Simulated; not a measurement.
**LaAg: stress in a strained cell**

Aim: deform LaAg (equal xy, yz and zx engineering shear strains of +2 %) and compute stress, forces and field gradients with LAPW, PAW and all-electron datasets made for the crystal.

Program: an electronic-structure code. Level of theory: DFT PBE, scalar-relativistic. These are calculated values, not measurements.

## (1) The system as given

The structure is cubic, space group Pm-3m (No. 221). The conventional cell has a = 3.760 Å, b = 3.760 Å, c = 3.760 Å, α = 90.00°, β = 90.00°, γ = 90.00°. Around La (site symmetry m-3m) lie 8 Ag at 3.26 Å. Ag (site symmetry m-3m) has 8 La at 3.26 Å as nearest neighbours.

As a file:

```
CELL_PARAMETERS angstrom
3.76000 0.00000 0.00000
0.00000 3.76000 0.00000
0.00000 0.00000 3.76000
ATOMIC_POSITIONS crystal
La 0.50000 0.50000 0.50000
Ag 0.00000 0.00000 0.00000
```

Atoms are numbered in the order of the input: La1, Ag2.

## (2) After the deformation

Space group Pm-3m before, R-3m after.

## (3) Full-potential LAPW

input.yaml reads:

```yaml
crystal:
  lattice:
    - [3.76, 0.0376, 0.0376]
    - [0.0376, 3.76, 0.0376]
    - [0.0376, 0.0376, 3.76]
  atoms:
    - { symbol: La, position: [0.5, 0.5, 0.5] }
    - { symbol: Ag, position: [0.0, 0.0, 0.0] }
kpoints:
  mp_grid: { grid: [10, 10, 10] }
scf:
  occupations: { method: fermi_dirac, width: 0.05 }
hamiltonian:
  xc: pbe
  pseudopotentials: { kind: all_electron, lapw: { basis_error: 0.001 } }
output:
  forces: true
  stress: true
  eigenvalues: true
```

Output (excerpt; [...] marks lines left out):

```text
LAPW: plane waves up to 6.685 Å⁻¹, error target 1.0e-3 eV per atom; small_component_spin mean_spin; Ag in spheres of 1.672 Å, 19 of its electrons in bands, Dirac shells []; La in spheres of 1.562 Å, 29 of its electrons in bands, Dirac shells []
[...]
Pseudopotentials: kind: all_electron
Pseudopotential: La, LAPW, valence charge 29, Koelling and Harmon's equation, gaussian nucleus
Pseudopotential: Ag, LAPW, valence charge 19, Koelling and Harmon's equation, gaussian nucleus
Functional definition: PBE
[...]
Crystal: 2 atoms, lattice volume = 53.142 Å³
Basis set: ecut = 170.2553126583452 eV, 251 PW (Γ), exchange–correlation at level 2
Bands: 29, of which v1, the nominal top of the filled ones, is band 24 counted from 1 (23 counted from 0)
Symmetry: 12 space group operations
Space group: R-3m (ITA 166), of the structure as read, at distance tolerance 3.8e-5 Å
k-points: 116 of 1000
[...]
SCF iter   1: F=—  HF=-375765.826294 eV  |F-HF|=—  |Δ(HF+E_count)|=         —  Δρ=1.78e-2  dr2=2.96e-1  ethr=6.16e-4  ⟨swp⟩=2.2  Hψ=21464  notcnv=0
[...]
the basis was enlarged: its passes take 100.4 KiB over the memory plan, 1 of 1 planned eigensolver slots
[...]
SCF iter  10: F=-375765.001508 eV  HF=-375765.001508 eV  |F-HF|=2.39e-9  |Δ(HF+E_count)|=   6.08e-6  Δρ=3.09e-6  dr2=4.86e-9  ethr=1.18e-8  ⟨swp⟩=3.0  Hψ=10706  notcnv=0
[...]
SCF converged after 10 iterations
Free energy (F): -375765.001508 eV
[...]
E sigma→0 (E₀):  -375764.991001 eV
Entropy (-TS):   -0.021014 eV (-10.507 meV/atom)
Fermi energy:    16.095017 eV
[...]
--- Forces (eV/Å), atoms counted from 1 ---
  atom   1  La    -0.00000000     0.00000000     0.00000000
  atom   2  Ag    -0.00000000     0.00000000     0.00000000
[...]
--- Stress (GPa, compression-positive) ---
        3.279530      -0.478496      -0.478496
       -0.478496       3.279530      -0.478496
       -0.478496      -0.478496       3.279530
  P = ⅓ Tr σ = 3.2795 GPa (32.795 kbar)
--- Band table (eV; the first three rows and the last of 116) ---
[...]
```

Run time: 27 s. Hardware: 1 thread, shared host.

This run gives: pressure 3.28 GPa; no gap.

## (4) PAW on the default files

Changes to input.yaml since step 3:

```diff
@@ -14,3 +14,3 @@
   xc: pbe
-  pseudopotentials: { kind: all_electron, lapw: { basis_error: 0.001 } }
+  pseudopotentials: { kind: paw }
 output:
@@ -19 +19,2 @@
   eigenvalues: true
+  efg: { contact_densities: true }
```

Output (excerpt; [...] marks lines left out):

```text
Ag, La: output.efg is read without spin–orbit coupling, which moves field gradients at and beside such atoms by some per cent and up to a factor of two; PAW files take it under magnetization.noncollinear and magnetization.spin_orbit
[...]
Pseudopotentials: kind: paw
Pseudopotential: La, paw, valence charge 11, recommended cutoff 420 eV (normal)
Pseudopotential: Ag, paw, valence charge 19, recommended cutoff 420 eV (normal)
[... 1 set-up line as earlier in the session ...]
[...]
Crystal: 2 atoms, lattice volume = 53.142 Å³
Basis set: ecut = 420 eV, 1027 PW (Γ), exchange–correlation on 54×54×54 points (8 copies of the dense FFT grid, shifted against one another)
Bands: 19, of which v1, the nominal top of the filled ones, is band 15 counted from 1 (14 counted from 0)
[... 2 set-up lines as earlier in the session ...]
k-points: 116 of 1000
[...]
  atom   1  La    -0.00000000     0.00000000     0.00000000
  atom   2  Ag    -0.00000000     0.00000000     0.00000000
[...]
--- Stress (GPa, compression-positive) ---
        3.261178      -0.479708      -0.479708
       -0.479708       3.261178      -0.479708
       -0.479708      -0.479708       3.261178
  P = ⅓ Tr σ = 3.2612 GPa (32.612 kbar)
--- PAW observables at the nuclei: V_zz in 10²¹ V/m², potentials from the cell's mean, atoms counted from 1 ---
  atom   1  La V_zz =    +0.968812   η = 0.0000   by run symmetry: allowed
            electrostatic potential = -9877.932034 V   contact ρ = 2247109.424497 e/Å³
  atom   2  Ag V_zz =    -1.470610   η = 0.0000   by run symmetry: allowed
            electrostatic potential = -7479.922731 V   contact ρ = 948470.437338 e/Å³
--- Band table (eV; the first three rows and the last of 116) ---
  k-point 0: bands = ["-78.9055", "-42.3676", "-42.3676", "-42.3424", "-19.5253", "-2.9011", "-2.9011", "-2.8740", "8.1699", "8.1699", "8.2622", "8.8044", "8.8044", "8.8892", "13.7168", "13.7168", "15.0867", "15.0930", "15.0930"]
[...]
```

Wall time 7.3 s (1 thread, shared host).

Result: pressure 3.26 GPa; no gap; Vzz La1 0.97 (η = 0.00), Ag2 -1.47 (η = 0.00) (10²¹ V/m²).

## (5) Datasets made for this crystal

Changes to input.yaml since step 4:

```diff
@@ -14,3 +14,3 @@
   xc: pbe
-  pseudopotentials: { kind: paw }
+  pseudopotentials: { kind: all_electron, datasets: crystal }
 output:
```

Output (excerpt; [...] marks lines left out):

```text
[...]
band count auto-derived: 24 (N_el = 22.0; filled up to band 11; 15 by the electrons, moments and atoms)
Ag, La: output.efg is read without spin–orbit coupling, which moves field gradients at and beside such atoms by some per cent and up to a factor of two; PAW files take it under magnetization.noncollinear and magnetization.spin_orbit
[...]
[... 1 set-up line as earlier in the session ...]
Pseudopotential: La, paw, valence charge 11, recommended cutoff 260 eV (normal), Koelling and Harmon's equation, gaussian nucleus
Pseudopotential: Ag, paw, valence charge 19, recommended cutoff 260 eV (normal), Koelling and Harmon's equation, gaussian nucleus
[... 1 set-up line as earlier in the session ...]
[...]
Crystal: 2 atoms, lattice volume = 53.142 Å³
Basis set: ecut = 260 eV, 479 PW (Γ), exchange–correlation on 40×40×40 points (8 copies of the dense FFT grid, shifted against one another)
[...]
--- Forces (eV/Å), atoms counted from 1 ---
  atom   1  La     0.00000000    -0.00000000    -0.00000000
  atom   2  Ag     0.00000000     0.00000000    -0.00000000
[...]
--- Stress (GPa, compression-positive) ---
        3.277760      -0.478368      -0.478368
       -0.478368       3.277760      -0.478368
       -0.478368      -0.478368       3.277760
  P = ⅓ Tr σ = 3.2778 GPa (32.778 kbar)
  It holds what live shells' own plane waves past their cutoff add
--- PAW observables at the nuclei: V_zz in 10²¹ V/m², potentials from the cell's mean, atoms counted from 1 ---
  atom   1  La V_zz =    +0.990883   η = 0.0000   by run symmetry: allowed
            electrostatic potential = -9878.074604 V   contact ρ = 2246681.961586 e/Å³
  atom   2  Ag V_zz =    -1.474962   η = 0.0000   by run symmetry: allowed
            electrostatic potential = -7479.961205 V   contact ρ = 948472.835631 e/Å³
--- Band table (eV; the first three rows and the last of 116) ---
[... band rows left out ...]
[...]
```

Wall time 19 s (1 thread, shared host).

In short: pressure 3.28 GPa; no gap; Vzz La1 0.99 (η = 0.00), Ag2 -1.47 (η = 0.00) (10²¹ V/m²).

## (6) Stress and forces compared

Stress (GPa, compression positive):

```
          method    xx    yy    zz     yz     xz     xy
            LAPW  3.28  3.28  3.28  -0.48  -0.48  -0.48
             PAW  3.26  3.26  3.26  -0.48  -0.48  -0.48
crystal datasets  3.28  3.28  3.28  -0.48  -0.48  -0.48
```

```
          method  pressure (GPa)  Vzz La1 (10²¹ V/m²)  Vzz Ag2 (10²¹ V/m²)  SCF cycles, all passes   time
            LAPW            3.28                    –                    –                      10   27 s
             PAW            3.26                 0.97                -1.47                       6  7.3 s
crystal datasets            3.28                 0.99                -1.47                      10   19 s
```

## (7) Results

```
                                 quantity                                           value
                                 pressure  LAPW 3.28, PAW 3.26, crystal datasets 3.28 GPa
largest shear or deviatoric stress (LAPW)                                        0.48 GPa
```

In words: The largest part of the stress beyond the pressure is 0.48 GPa in size; the atoms are carried along and not relaxed. No run of the undeformed cell stands beside it, so the pressure holds what the given cell had before the change. PAW: stress within 0.02 GPa of LAPW. Crystal datasets: stress within 0.01 GPa of LAPW. Spin-orbit coupling is left out, though the cell holds La; in elements this heavy it can shift bands and gaps by tenths of an eV.
